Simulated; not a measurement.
# Ba2CaTeO6: one candidate structure, part 3 of 3

Aim: relax Ba2CaTeO6 from this start, structure reported for this formula (Fm-3m, No. 225), and see where it ends.

DFT PBE, scalar-relativistic, plane waves, PAW.

## 5. Variant: xc pbesol, lower_state_search standard, dr2_threshold 1.0e-08, ecutwfc left out

input.yaml reads:

```yaml
crystal:
  lattice:
    - [0.0, 4.2398185333, 4.2398185333]
    - [4.2398185333, 0.0, 4.2398185333]
    - [4.2398185333, 4.2398185333, 0.0]
  atoms:
    - { symbol: Ba, position: [0.25, 0.25, 0.25] }
    - { symbol: Ba, position: [0.75, 0.75, 0.75] }
    - { symbol: Ca, position: [0.0, 0.0, 0.0] }
    - { symbol: Te, position: [0.5, 0.5, 0.5] }
    - { symbol: O, position: [0.7304225597, 0.2695774403, 0.2695774403] }
    - { symbol: O, position: [0.2695774403, 0.7304225597, 0.2695774403] }
    - { symbol: O, position: [0.2695774403, 0.7304225597, 0.7304225597] }
    - { symbol: O, position: [0.7304225597, 0.2695774403, 0.7304225597] }
    - { symbol: O, position: [0.2695774403, 0.2695774403, 0.7304225597] }
    - { symbol: O, position: [0.7304225597, 0.7304225597, 0.2695774403] }
kpoints:
  mp_grid: { grid: [6, 6, 6] }
hamiltonian:
  xc: pbesol
scf:
  occupations: { method: gaussian, width: 0.02 }
  lower_state_search: standard
  convergence: { dr2_threshold: 1.0e-08 }
output:
  forces: true
  eigenvalues: true
  stress: true
relax:
  adjacent_minimum: "off"
  f_tol: 0.01
  max_steps: 80
  cell: { stress_tol: 0.05 }
```

Run with:

```bash
$ dft run input.yaml --threads 1 --pin off --max-ram 2560MiB --backend cpu --events-out ev --progress --plain --runs-dir out
```

Standard output:

```text
Warning: relax.cell: scf.convergence.dr2_threshold = 1e-8 eV is looser than the 1e-9 eV advised for a relaxation that steers and ends on the stress (1e-10 eV for each atom of the cell: 10). What an SCF threshold leaves in a stress goes as its square root, and in the free energy as the threshold itself, and one threshold admits the most on a small cell: of the crystals measured, under no hybrid functional and no lock of the moments, on runs that ended without the residual-converged pass, on stresses that held no estimate of that error, the worst erred by over 100 MPa in a component at 1e-7 eV an atom and by under 5 at 1e-10. Set scf.convergence.dr2_threshold to 1e-9 eV or tighter. The threshold is an SCF's pass mark: one that does not reach it within its budget of iterations ends unconverged, or closes short of it on a stop that the run arms, and scf.convergence.dr2_threshold's page says what that costs each kind of run
Warning: RAYON_NUM_THREADS=1 ignored (pool sized by the plan → 1); use --threads N
Engine: dft, aarch64-unknown-linux-gnu
Pseudopotentials: kind: paw
Pseudopotential: Ba, paw, valence charge 10, recommended cutoff 420 eV (normal), Ba.paw
Pseudopotential: Ca, paw, valence charge 10, recommended cutoff 420 eV (normal), Ca.paw
Pseudopotential: Te, paw, valence charge 16, recommended cutoff 420 eV (normal), Te.paw
Pseudopotential: O, paw, valence charge 6, recommended cutoff 420 eV (normal), O.paw
Functional definition: PBEsol
  exchange = pbesol_x
  correlation = pbesol_c
Crystal: 10 atoms, lattice volume = 152.430 Å³
Basis set: ecut = 420 eV, 2975 PW (Γ), exchange–correlation on 90×90×90 points (8 copies of the dense FFT grid, shifted against one another)
Bands: 51, of which v1, the nominal top of the filled ones, is band 41 counted from 1 (40 counted from 0)
Symmetry: 48 space group operations
Space group: Fm-3m (ITA 225), of the structure as read, at distance tolerance 5.3e-5 Å
k-points: 16 of 216
Non-local potential: Ba, projectors of the file, l = 0: 3, l = 1: 2, l = 2: 2, l = 3: 2
Non-local potential: Ca, projectors of the file, l = 0: 3, l = 1: 2, l = 2: 2
Non-local potential: Te, projectors of the file, l = 0: 2, l = 1: 2, l = 2: 2, l = 3: 2
Non-local potential: O, projectors of the file, l = 0: 2, l = 1: 2, l = 2: 1
PAW form: soft (Blöchl's): semilocal exchange-correlation on the pseudo side does not see the compensation charge
PAW frozen core: Ba, regenerated for the run's functional, and the local potential with it (the file was generated under x = pbe(κ = 0.804, μ = 0.2195149727645171), c = pbe(β = 0.06672455060314922))
PAW frozen core: Ca, regenerated for the run's functional, and the local potential with it (the file was generated under x = pbe(κ = 0.804, μ = 0.2195149727645171), c = pbe(β = 0.06672455060314922))
PAW frozen core: Te, regenerated for the run's functional, and the local potential with it (the file was generated under x = pbe(κ = 0.804, μ = 0.2195149727645171), c = pbe(β = 0.06672455060314922))
PAW frozen core: O, regenerated for the run's functional, and the local potential with it (the file was generated under x = pbe(κ = 0.804, μ = 0.2195149727645171), c = pbe(β = 0.06672455060314922))
PAW one-centre angular grid: Ba, 194 points (default); XC on 64 Gauss nodes
PAW one-centre angular grid: Ca, 110 points (default); XC on 64 Gauss nodes
PAW one-centre angular grid: Te, 590 points (default); XC on 64 Gauss nodes
PAW one-centre angular grid: O, 110 points (default); XC on 64 Gauss nodes
Initial density: superposition of atomic densities (neutral atoms: chi_scale 0, normalization atom), corrected by the library's trained network
Initial wavefunctions: pseudopotential atomic-orbital guess
Functional: x = pbesol(κ = 0.804, μ = 0.12345679012345678), c = pbesol(β = 0.046)
SCF iter   1: F=—  HF=-23794.934786 eV  |F-HF|=—  |Δ(HF+E_count)|=         —  Δρ=1.46e-2  dr2=2.81e-1  ethr=1.77e-3  ⟨swp⟩=9.2  Hψ=4025  notcnv=0  defer=3
preconditioner: auto → Resta (q_TF=auto, 2.460 Å⁻¹)  ε∞=4.0  [insulator: Δε(μ)=2.920 eV  Ē_g=14.111 eV  σ=0.020 eV  W_gap=1.00  n_scr=50 (ndim 8)  ℏωp=24.4 eV  f_vac=0.000  D(μ)=0.00/eV (n_scr^D=0)  ε∞_Penn≈4.0]
SCF iter   2: F=—  HF=-23794.862669 eV  |F-HF|=—  |Δ(HF+E_count)|=   7.21e-2  Δρ=3.07e-3  dr2=6.54e-3  ethr=3.42e-4  ⟨swp⟩=3.0  Hψ=1585  notcnv=0  defer=33
SCF iter   3: F=—  HF=-23794.861344 eV  |F-HF|=—  |Δ(HF+E_count)|=   1.33e-3  Δρ=1.10e-3  dr2=1.36e-3  ethr=7.97e-6  ⟨swp⟩=2.1  Hψ=1504  notcnv=0  defer=33
SCF iter   4: F=—  HF=-23794.861457 eV  |F-HF|=—  |Δ(HF+E_count)|=   1.12e-4  Δρ=2.56e-4  dr2=7.18e-5  ethr=1.65e-6  ⟨swp⟩=2.0  Hψ=1559  notcnv=0  defer=33
SCF iter   5: F=—  HF=-23794.861467 eV  |F-HF|=—  |Δ(HF+E_count)|=   1.00e-5  Δρ=4.10e-5  dr2=2.95e-6  ethr=8.75e-8  ⟨swp⟩=3.0  Hψ=1620  notcnv=0  defer=33
SCF iter   6: F=—  HF=-23794.861569 eV  |F-HF|=—  |Δ(HF+E_count)|=   1.02e-4  Δρ=1.03e-5  dr2=1.59e-7  ethr=3.60e-9  ⟨swp⟩=2.1  Hψ=1183  notcnv=0  defer=33
SCF iter   7: F=-23794.861569 eV  HF=-23794.861569 eV  |F-HF|=4.98e-10  |Δ(HF+E_count)|=   1.61e-7  Δρ=2.47e-6  dr2=8.44e-9  ethr=1.22e-11  ⟨swp⟩=13.4  Hψ=4811  notcnv=0
SCF 1 converged in 7 iterations: F = -23794.861569 eV  dr2 = 8.44e-9
relax step   1: F+E_penalty+E_count = -23794.86156890 eV  Δ(F+E_penalty+E_count) = +0.000e0 eV  max|allowed force component| = 1.241e-1 eV/Å  Δτ_max = 0.0000 Å  P = -4.375 GPa  Ω = 152.430 Å³  (7 SCF iters, accepted)
Crystal: 10 atoms, lattice volume = 144.568 Å³
Basis set: ecut = 420 eV, 2741 PW (Γ), exchange–correlation on 90×90×90 points (8 copies of the dense FFT grid, shifted against one another)
Initial density: handed on by an earlier stage of this run
Initial wavefunctions: those handed on with the density
iter 1 solved again at ethr=9.81e-5 eV; its pass at ethr=3.10e-3 eV (dr2=8.04e-2 eV) is discarded
SCF iter   1: F=—  HF=-23794.974538 eV  |F-HF|=—  |Δ(HF+E_count)|=         —  Δρ=5.25e-3  dr2=8.10e-2  ethr=9.81e-5  ⟨swp⟩=3.8  Hψ=3581  notcnv=0
preconditioner: auto → Resta (q_TF=auto, 2.482 Å⁻¹)  ε∞=3.8  [insulator: Δε(μ)=3.463 eV  Ē_g=15.436 eV  σ=0.020 eV  W_gap=1.00  n_scr=26 (ndim 8)  ℏωp=25.8 eV  f_vac=0.000  D(μ)=0.00/eV (n_scr^D=0)  ε∞_Penn≈3.8]
SCF iter   2: F=—  HF=-23794.953654 eV  |F-HF|=—  |Δ(HF+E_count)|=   2.09e-2  Δρ=2.26e-3  dr2=1.38e-2  ethr=9.81e-5  ⟨swp⟩=4.1  Hψ=1452  notcnv=0
SCF iter   3: F=—  HF=-23794.949836 eV  |F-HF|=—  |Δ(HF+E_count)|=   3.82e-3  Δρ=8.98e-4  dr2=9.15e-4  ethr=1.69e-5  ⟨swp⟩=4.0  Hψ=1460  notcnv=0
SCF iter   4: F=—  HF=-23794.949700 eV  |F-HF|=—  |Δ(HF+E_count)|=   1.36e-4  Δρ=3.08e-4  dr2=1.09e-4  ethr=1.12e-6  ⟨swp⟩=2.2  Hψ=1391  notcnv=0
SCF iter   5: F=—  HF=-23794.949693 eV  |F-HF|=—  |Δ(HF+E_count)|=   6.64e-6  Δρ=6.26e-5  dr2=5.83e-6  ethr=1.33e-7  ⟨swp⟩=2.0  Hψ=1249  notcnv=0
SCF iter   6: F=—  HF=-23794.949772 eV  |F-HF|=—  |Δ(HF+E_count)|=   7.89e-5  Δρ=1.29e-5  dr2=2.37e-7  ethr=7.11e-9  ⟨swp⟩=2.0  Hψ=1348  notcnv=0
SCF iter   7: F=—  HF=-23794.949772 eV  |F-HF|=—  |Δ(HF+E_count)|=   1.26e-7  Δρ=2.78e-6  dr2=1.42e-8  ethr=2.89e-10  ⟨swp⟩=2.4  Hψ=1437  notcnv=0
SCF iter   8: F=-23794.949772 eV  HF=-23794.949772 eV  |F-HF|=1.71e-10  |Δ(HF+E_count)|=   6.94e-9  Δρ=5.45e-7  dr2=3.53e-10  ethr=1.22e-11  ⟨swp⟩=8.1  Hψ=3858  notcnv=0
SCF 2 converged in 8 iterations: F = -23794.949772 eV  dr2 = 3.53e-10
relax step   2: F+E_penalty+E_count = -23794.94977229 eV  Δ(F+E_penalty+E_count) = -8.820e-2 eV  max|allowed force component| = 1.635e-1 eV/Å  Δτ_max = 0.0158 Å  P = +1.574 GPa  Ω = 144.568 Å³  energy of the carried Pulay correction = +2.583e-2 eV  (8 SCF iters, accepted)
Crystal: 10 atoms, lattice volume = 146.922 Å³
Basis set: ecut = 420 eV, 2837 PW (Γ), exchange–correlation on 90×90×90 points (8 copies of the dense FFT grid, shifted against one another)
iter 1 solved again at ethr=1.04e-5 eV; its pass at ethr=3.10e-3 eV (dr2=8.49e-3 eV) is discarded
SCF iter   1: F=—  HF=-23794.959430 eV  |F-HF|=—  |Δ(HF+E_count)|=         —  Δρ=1.85e-3  dr2=8.71e-3  ethr=1.04e-5  ⟨swp⟩=3.6  Hψ=3433  notcnv=0
preconditioner: auto → Resta (q_TF=auto, 2.476 Å⁻¹)  ε∞=3.8  [insulator: Δε(μ)=3.354 eV  Ē_g=15.390 eV  σ=0.020 eV  W_gap=1.00  n_scr=26 (ndim 8)  ℏωp=25.6 eV  f_vac=0.000  D(μ)=0.00/eV (n_scr^D=0)  ε∞_Penn≈3.8]
SCF iter   2: F=—  HF=-23794.957178 eV  |F-HF|=—  |Δ(HF+E_count)|=   2.25e-3  Δρ=8.51e-4  dr2=1.54e-3  ethr=1.04e-5  ⟨swp⟩=3.1  Hψ=1357  notcnv=0
SCF iter   3: F=—  HF=-23794.956741 eV  |F-HF|=—  |Δ(HF+E_count)|=   4.37e-4  Δρ=1.74e-4  dr2=3.75e-5  ethr=1.88e-6  ⟨swp⟩=2.9  Hψ=1262  notcnv=0
SCF iter   4: F=—  HF=-23794.956734 eV  |F-HF|=—  |Δ(HF+E_count)|=   7.21e-6  Δρ=4.40e-5  dr2=2.59e-6  ethr=4.57e-8  ⟨swp⟩=2.1  Hψ=1319  notcnv=0
SCF iter   5: F=—  HF=-23794.956839 eV  |F-HF|=—  |Δ(HF+E_count)|=   1.05e-4  Δρ=2.53e-5  dr2=6.67e-7  ethr=3.16e-9  ⟨swp⟩=2.1  Hψ=1395  notcnv=0
SCF iter   6: F=—  HF=-23794.956839 eV  |F-HF|=—  |Δ(HF+E_count)|=   1.28e-7  Δρ=6.10e-6  dr2=5.46e-8  ethr=8.13e-10  ⟨swp⟩=2.0  Hψ=1302  notcnv=0
SCF iter   7: F=-23794.956839 eV  HF=-23794.956839 eV  |F-HF|=5.68e-10  |Δ(HF+E_count)|=   3.56e-9  Δρ=1.29e-6  dr2=3.20e-9  ethr=1.22e-11  ⟨swp⟩=8.0  Hψ=4259  notcnv=0
SCF 3 converged in 7 iterations: F = -23794.956839 eV  dr2 = 3.20e-9
relax step   3: F+E_penalty+E_count = -23794.95683870 eV  Δ(F+E_penalty+E_count) = -7.066e-3 eV  max|allowed force component| = 2.862e-2 eV/Å  Δτ_max = 0.0087 Å  P = -0.176 GPa  Ω = 146.922 Å³  energy of the carried Pulay correction = +1.796e-2 eV  (7 SCF iters, accepted)
[... 9 lines left out ...]
relax step   4: F+E_penalty+E_count = -23794.95742415 eV  Δ(F+E_penalty+E_count) = -5.854e-4 eV  max|allowed force component| = 7.244e-3 eV/Å  Δτ_max = 0.0004 Å  P = -0.028 GPa  Ω = 146.786 Å³  energy of the carried Pulay correction = +1.841e-2 eV  (5 SCF iters, accepted)
[... 9 lines left out ...]
relax step   5: F+E_penalty+E_count = -23794.94201459 eV  Δ(F+E_penalty+E_count) = +1.541e-2 eV  max|allowed force component| = 6.206e-3 eV/Å  Δτ_max = 0.0000 Å  P = -0.207 GPa  Ω = 146.786 Å³  stress off target by 2.07e-1 GPa  SCF on the basis re-selected at this cell (its energy is not comparable with the rows above)  (4 SCF iters)
[... 10 lines left out ...]
relax step   6: F+E_penalty+E_count = -23794.94296250 eV  Δ(F+E_penalty+E_count) = -9.479e-4 eV  max|allowed force component| = 9.263e-5 eV/Å  Δτ_max = 0.0003 Å  P = -0.003 GPa  Ω = 146.547 Å³  energy of the carried Pulay correction = +7.963e-4 eV  (5 SCF iters, accepted)
iter 1 solved again at ethr=5.46e-7 eV; its pass at ethr=3.10e-3 eV (dr2=4.48e-4 eV) is discarded
SCF iter   1: F=—  HF=-23794.942109 eV  |F-HF|=—  |Δ(HF+E_count)|=         —  Δρ=1.39e-5  dr2=4.63e-8  ethr=5.46e-7  ⟨swp⟩=3.4  Hψ=6613  notcnv=0
eigensolver tolerance schedule: the retry pair's looser diagonalisation over-reported the residual by 9656.40 of it (diagonalisation noise at an unbounded share of the residual, at the tolerance the schedule requests for it); recorded, not acted on — ethr = c·dr2/N_el stays at c = 1.0e-1
preconditioner: auto → Resta (q_TF=auto, 2.477 Å⁻¹)  ε∞=3.8  [insulator: Δε(μ)=3.388 eV  Ē_g=15.395 eV  σ=0.020 eV  W_gap=1.00  n_scr=26 (ndim 8)  ℏωp=25.7 eV  f_vac=0.000  D(μ)=0.00/eV (n_scr^D=0)  ε∞_Penn≈3.8]
SCF iter   2: F=—  HF=-23794.942112 eV  |F-HF|=—  |Δ(HF+E_count)|=   3.07e-6  Δρ=6.85e-6  dr2=2.05e-8  ethr=5.65e-11  ⟨swp⟩=3.3  Hψ=2004  notcnv=0
SCF iter   3: F=-23794.942112 eV  HF=-23794.942112 eV  |F-HF|=3.06e-9  |Δ(HF+E_count)|=   9.09e-9  Δρ=3.22e-6  dr2=2.58e-9  ethr=1.22e-11  ⟨swp⟩=7.2  Hψ=3619  notcnv=0
SCF 7 converged in 3 iterations: F = -23794.942112 eV  dr2 = 2.58e-9
relax step   7: F+E_penalty+E_count = -23794.94211192 eV  Δ(F+E_penalty+E_count) = +8.506e-4 eV  max|allowed force component| = 2.976e-5 eV/Å  Δτ_max = 0.0000 Å  P = -0.008 GPa  Ω = 146.547 Å³  stress off target by 7.93e-3 GPa  SCF on the basis re-selected at this cell (its energy is not comparable with the rows above)  (3 SCF iters)
basis re-selected at this cell: Δ(F+E_penalty+E_count) = +8.506e-4 eV, ΔP = -0.005 GPa vs the last step (what re-selecting the basis moved, of the pressure what is left beyond the Pulay correction that the steps carried, after the strain that the cell walked since its last selection, with what the two solves' SCF thresholds leave and, on support functions, any second-order correction that the steps lacked; it is no measure of the basis error at this ecutwfc). This SCF's stress stands 7.93e-3 GPa from its target on what of the cell is left free (relax.cell.stress_tol is 5.00e-2 GPa) and its largest allowed force component is 2.98e-5 eV/Å (relax.f_tol is 1.00e-2 eV/Å): within both
SCF converged after 3 iterations
Free energy (F): -23794.942112 eV
Harris-Foulkes:  -23794.942112 eV  (|F-HF|=3.06e-9)
Internal energy: -23794.942112 eV  (E = F + TS)
E sigma→0 (E₀):  -23794.942112 eV
Fermi energy:    10.872912 eV
--- Per-component energies (eV) ---
  E_band       = -313.148418
  E_kinetic    = 1858.965500
  E_local      = -4616.248451  (includes V_loc(G=0)·N_el)
  E_nonlocal   = 164.742674
  E_hartree    = 2068.563487
  E_xc         = -1037.002936
  E_vxc        = -1116.422803  (∫ρ·V_xc dr)
  E_paw        = -16622.034107  (= ΣΔE_a)
  E_vpaw       = -741.326141  (= ΣTr[D̂ρ^β])
  E_aug_tail   = 0.014511  (compensation charges beyond the density's cutoff)
  E_ewald      = -5612.950992
  E_core_change = 1.008203  (= ΣΔE_core)
  E_smearing   = -0.000000  (= −TS)
  E_closure    = 0.000000  (closes the sum)
  Σ components = -23794.942112   (vs F -23794.942112, Δ=0.00e0)
--- Forces (eV/Å), atoms counted from 1 ---
  atom   1  Ba     0.00000000    -0.00000000    -0.00000000
  atom   2  Ba    -0.00000000     0.00000000     0.00000000
  atom   3  Ca    -0.00000000     0.00000000    -0.00000000
  atom   4  Te     0.00000000    -0.00000000    -0.00000000
  atom   5  O      0.00002976     0.00000000     0.00000000
  atom   6  O     -0.00000000     0.00002976    -0.00000000
  atom   7  O     -0.00002976    -0.00000000    -0.00000000
  atom   8  O      0.00000000    -0.00002976     0.00000000
  atom   9  O     -0.00000000     0.00000000     0.00002976
  atom  10  O      0.00000000    -0.00000000    -0.00002976
  max |Σ_I F_I| component: 7.23e-18 eV/Å
--- Stress (GPa, compression-positive) ---
       -0.007935      -0.000000      -0.000000
       -0.000000      -0.007935      -0.000000
       -0.000000      -0.000000      -0.007935
  P = ⅓ Tr σ = -0.0079 GPa (-0.079 kbar)
--- Band table (eV; the first three rows and the last of 16) ---
  k-point 0: bands = ["-28.0155", "-28.0155", "-27.9109", "-27.9109", "-27.9109", "-27.9089", "-15.9299", "-15.7802", "-9.6554", "-9.5475", "-9.5475", "-9.5475", "-7.1594", "-7.1594", "-7.1594", "-6.5729", "-6.5729", "-1.5242", "-1.5242", "-1.5242", "-1.0646", "-1.0646", "-1.0646", "0.1622", "4.7378", "4.7378", "4.7378", "7.1248", "7.1248", "7.1248", "7.2249", "7.2249", "8.0720", "8.0720", "8.0720", "8.5060", "8.5060", "8.5060", "9.1787", "9.1787", "9.1787", "12.5670", "13.9198", "13.9198", "14.8919", "14.8919", "14.8919", "15.1668", "15.1668", "15.1668", "16.0406"]
  k-point 1: bands = ["-28.0155", "-28.0155", "-27.9109", "-27.9109", "-27.9109", "-27.9088", "-15.9178", "-15.7878", "-9.8822", "-9.5324", "-9.5324", "-9.2793", "-7.3030", "-7.3030", "-7.2762", "-6.4440", "-6.4440", "-1.4670", "-1.4670", "-1.3883", "-1.0613", "-1.0613", "-1.0504", "0.3381", "4.5379", "4.6460", "4.6460", "6.9298", "7.0970", "7.0970", "7.3313", "7.3313", "7.9081", "7.9081", "8.1225", "8.1466", "8.4652", "8.4652", "9.0550", "9.0550", "9.1144", "12.9046", "14.2198", "14.2198", "14.8960", "15.1078", "15.1078", "15.4476", "15.4476", "15.5489", "16.3385"]
  k-point 2: bands = ["-28.0155", "-28.0155", "-27.9109", "-27.9109", "-27.9109", "-27.9087", "-15.8861", "-15.8107", "-10.0792", "-9.5003", "-9.5003", "-8.9570", "-7.5502", "-7.5094", "-7.5094", "-6.2693", "-6.2693", "-1.3247", "-1.3247", "-1.1134", "-1.0803", "-1.0803", "-0.9745", "0.6796", "4.1235", "4.4764", "4.4764", "6.5769", "7.0276", "7.0276", "7.4888", "7.5445", "7.5445", "7.6242", "7.6242", "8.2498", "8.3341", "8.3341", "8.8729", "8.8729", "8.9601", "13.5308", "14.8649", "14.8649", "15.0796", "15.5043", "15.5043", "16.0558", "16.1317", "16.1317", "16.9260"]
  k-point 15: bands = ["-28.0160", "-28.0155", "-27.9109", "-27.9109", "-27.9109", "-27.9081", "-15.8552", "-15.8299", "-9.9669", "-9.5639", "-9.5469", "-9.2550", "-7.5985", "-7.1909", "-7.1434", "-6.7001", "-6.3589", "-1.1773", "-1.1119", "-1.0425", "-1.0111", "-0.9287", "-0.8695", "0.6560", "4.2467", "4.6147", "4.7172", "6.0883", "6.6083", "6.9000", "7.0068", "7.3753", "7.4941", "7.6561", "7.7720", "8.0155", "8.0445", "8.0938", "8.1242", "8.5632", "8.9825", "13.2793", "15.7431", "15.9576", "16.2303", "16.2653", "16.2658", "16.3175", "16.3791", "17.0075", "17.2308"]
--- Relaxed structure (5 steps of the walk, 5 accepted, 2 SCFs on fresh bases) ---
  F+E_penalty+E_count = -23794.94211192 eV   max|allowed force component| = 2.976e-5 eV/Å   (the final SCF, on the basis selected at the relaxed cell)
  cell:  # Å, volume = 146.5470 Å³
    - [2.1432408047445638e-33, 4.184552497181309, 4.184552497181309]
    - [4.184552497181309, -4.7769056216252175e-35, 4.184552497181309]
    - [4.184552497181309, 4.184552497181309, -3.566760423026913e-34]
  atoms:
    - { symbol: Ba, position: [0.24999999999999997, 0.24999999999999997, 0.24999999999999997] }
    - { symbol: Ba, position: [0.75, 0.75, 0.75] }
    - { symbol: Ca, position: [3.7718553090323155e-20, 4.6668718230399725e-20, -4.283293317036707e-20] }
    - { symbol: Te, position: [0.49999999999999994, 0.49999999999999994, 0.49999999999999994] }
    - { symbol: O, position: [0.731245042124285, 0.2687549578757149, 0.26875495787571496] }
    - { symbol: O, position: [0.26875495787571496, 0.7312450421242849, 0.26875495787571496] }
    - { symbol: O, position: [0.2687549578757148, 0.7312450421242851, 0.7312450421242851] }
    - { symbol: O, position: [0.7312450421242851, 0.2687549578757148, 0.7312450421242851] }
    - { symbol: O, position: [0.2687549578757149, 0.2687549578757149, 0.731245042124285] }
    - { symbol: O, position: [0.7312450421242851, 0.7312450421242851, 0.2687549578757148] }
```

Run time: 58 s. Hardware: 1 thread of Arm Neoverse V2, shared host; peak memory 0.5 GiB.

```tsv
run	ending	energy change	pressure (GPa)	gap (eV)	force (eV/Å)	cycles	time
step 4	converged	-	0.0	3.09	0.00	-	36 s
variant	converged	not comparable	0.0	3.39	0.00	-	58 s
```

After a change of functional the difference of the totals has no physical meaning; the gap on the mesh goes from 3.09 to 3.39 eV and the final volume goes from 152.85 to 146.55 Å³. The search for lower states changed too.

## 6. Results

This closing draws on all 3 parts. Changes of volume or cell count from the first structure of part 1.

Formation energies count from the elements, computed with the same settings in runs not shown here.

| quantity | value |
| --- | --- |
| cell (conventional) | a = 8.487 Å, b = 8.487 Å, c = 8.487 Å, α = 90.00°, β = 90.00°, γ = 90.00° |
| space group | Fm-3m (No. 225) |
| volume | 15.29 Å³/atom |
| gap on the mesh | 3.09 eV |
| formation energy from the elements | -2.358 eV/atom |

The space group stayed Fm-3m, and from the first guess the volume went from 14.57 to 15.29 Å³/atom. With -2.36 eV/atom it lies under the elements, which doesn't yet make it stable against other compounds of them. Spin-orbit coupling is left out, which matters for the bands of Te.

The gaps are Kohn-Sham values of a semilocal functional, not quasiparticle or optical gaps. 
